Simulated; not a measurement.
# GeP2H (sextet): trial inputs and their diagnosis

3 inputs are run for GeP2H (sextet) as typed; the log has to tell whether the result can be used and what must change.

Computed with an electronic-structure code, Gaussian basis. Level: the settings change from run to run.

25 further runs of the same task are left out: 12 that didn't finish, 13 set aside as unsound or not needed. Runs told in other sessions of the task aren't counted.

**1. What is computed**

The geometry is a PBE0/def2-TZVP stationary point (not a proven minimum) of the parent state, kept for this charge and spin. No spin-orbit coupling is included. The filled d shell of Ge may be among the frozen orbitals whatever the setting's name suggests.

4 atoms, charge 0, spin multiplicity 6.

Atoms are counted from 1 here; the program's logs count them from 0.

Bond lengths: P1–Ge2 2.188 Å, P1–H4 1.424 Å, Ge2–P3 2.289 Å. Angles: Ge2–P1–H4 96.8°, P1–Ge2–P3 109.9°.

**2. Try 1**

The input, in.yaml:

```yaml
crystal:
  periodic: [false, false, false]
  atoms:
    - {symbol: P, position_ang: [0.000000, -0.744588, 1.759041]}
    - {symbol: Ge, position_ang: [0.000000, 0.588281, 0.024091]}
    - {symbol: P, position_ang: [0.000000, -0.643960, -1.905161]}
    - {symbol: H, position_ang: [0.000000, 0.273623, 2.754085]}
basis:
  gaussian: {orbitals: cc-pVDZ}
magnetization: {spin_polarized: false, initial_magnetization: 5}
correlation: {method: mp2, electrons: outside_noble_gas}
nroots: 3
output: {forces: true}
```

Command:

```
> dft run in.yaml --threads 1 --pin off --events-out ev --progress --plain --max-ram 2393MiB
```

The log of the run:

```text
Error: YAML parse error: error: line 12 column 1: unknown field `nroots`, expected one of crystal, accuracy, basis, kpoints, hamiltonian, magnetization, projection, total_charge, correlation, batch, efield, external_charges, scf, relax, neb, saddle, md, ramp, phonons, dielectric, real_time, elastic, magnetic_configurations, gw, evaluate, workflow, output, checkpoint, execution
  --> <input>:12:1
   |
10 | magnetization: {spin_polarized: false, initial_magnetization: 5}
11 | correlation: {method: mp2, electrons: outside_noble_gas}
12 | nroots: 3
   | ^ unknown field `nroots`, expected one of crystal, accuracy, basis, kpoints, hamiltonian, magnetization, projection, total_charge, correlation, batch, efield, external_charges, scf, relax, neb, saddle, md, ramp, phonons, dielectric, real_time, elastic, magnetic_configurations, gw, evaluate, workflow, output, checkpoint, execution
13 | output: {forces: true}
   |
```

It took 0.03 s on 1 thread of Intel Xeon Platinum 8488C, shared host.

What is wrong: The run was refused. The input holds a key that the program doesn't read here. To mend it, remove it or spell it as the reference does.

**3. Try 2**

The input, in.yaml:

```yaml
crystal:
  periodic: [false, false, false]
  atoms:
    - {symbol: P, position_ang: [0.000000, -0.744588, 1.759041]}
    - {symbol: Ge, position_ang: [0.000000, 0.588281, 0.024091]}
    - {symbol: P, position_ang: [0.000000, -0.643960, -1.905161]}
    - {symbol: H, position_ang: [0.000000, 0.273623, 2.754085]}
basis:
  gaussian: {orbitals: cc-pVDZ}
magnetization: {spin_polarized: false, initial_magnetization: 5}
correlation: {method: mp2, electrons: valence}
nroots: 3
output: {forces: true}
```

The command is unchanged.

The log of the run:

```text
Error: YAML parse error: error: line 12 column 1: unknown field `nroots`, expected one of crystal, accuracy, basis, kpoints, hamiltonian, magnetization, projection, total_charge, correlation, batch, efield, external_charges, scf, relax, neb, saddle, md, ramp, phonons, dielectric, real_time, elastic, magnetic_configurations, gw, evaluate, workflow, output, checkpoint, execution
  --> <input>:12:1
   |
10 | magnetization: {spin_polarized: false, initial_magnetization: 5}
11 | correlation: {method: mp2, electrons: valence}
12 | nroots: 3
   | ^ unknown field `nroots`, expected one of crystal, accuracy, basis, kpoints, hamiltonian, magnetization, projection, total_charge, correlation, batch, efield, external_charges, scf, relax, neb, saddle, md, ramp, phonons, dielectric, real_time, elastic, magnetic_configurations, gw, evaluate, workflow, output, checkpoint, execution
13 | output: {forces: true}
   |
```

Wall time 0.03 s (1 thread of Intel Xeon Platinum 8488C, shared host).

**Diagnosis.** The run was refused. The input holds a key that the program doesn't read here. Fix: remove it or spell it as the reference does.

**4. Try 3**

The input, in.yaml:

```yaml
crystal:
  periodic: [false, false, false]
  atoms:
    - {symbol: P, position_ang: [0.000000, -0.744588, 1.759041]}
    - {symbol: Ge, position_ang: [0.000000, 0.588281, 0.024091]}
    - {symbol: P, position_ang: [0.000000, -0.643960, -1.905161]}
    - {symbol: H, position_ang: [0.000000, 0.273623, 2.754085]}
basis:
  gaussian: {orbitals: cc-pVDZ, point_charges: [{charge: 0.50, position_ang: [3.386, 0.937, 0.039]}]}
magnetization: {spin_polarized: false, initial_magnetization: 5}
hamiltonian: {pseudopotentials: {relativity: none}}
correlation: {method: ccsd_t, frozen_orbitals: {P: 20}}
```

Launched as before.

The log of the run:

```text
Functional definition: HF
  name "HF"
  cite "Fock, Z. Phys. 61, 126 (1930) doi:10.1007/BF01340294"
  parent pbe
  exchange = exact_x
  correlation = 0
Error: "frozen_orbitals" has no count for Ge
```

Run time: 0.03 s. Hardware: 1 thread of Intel Xeon Platinum 8488C, shared host.

**Diagnosis.** The run was refused. The frozen-orbital counts are incomplete or too large. To mend it, leave frozen_orbitals out, or give each element a count that its core has.

**5. How the runs ended**

```csv
try,level,ended,cause,time
1,MP2 on ROHF/cc-pVDZ,refused,the input holds a key that the program doesn't read here,0.03 s
2,MP2 on ROHF/cc-pVDZ,refused,the input holds a key that the program doesn't read here,0.03 s
3,CCSD(T) on ROHF/cc-pVDZ,refused,the frozen-orbital counts are incomplete or too large,0.03 s
```

3 refused.
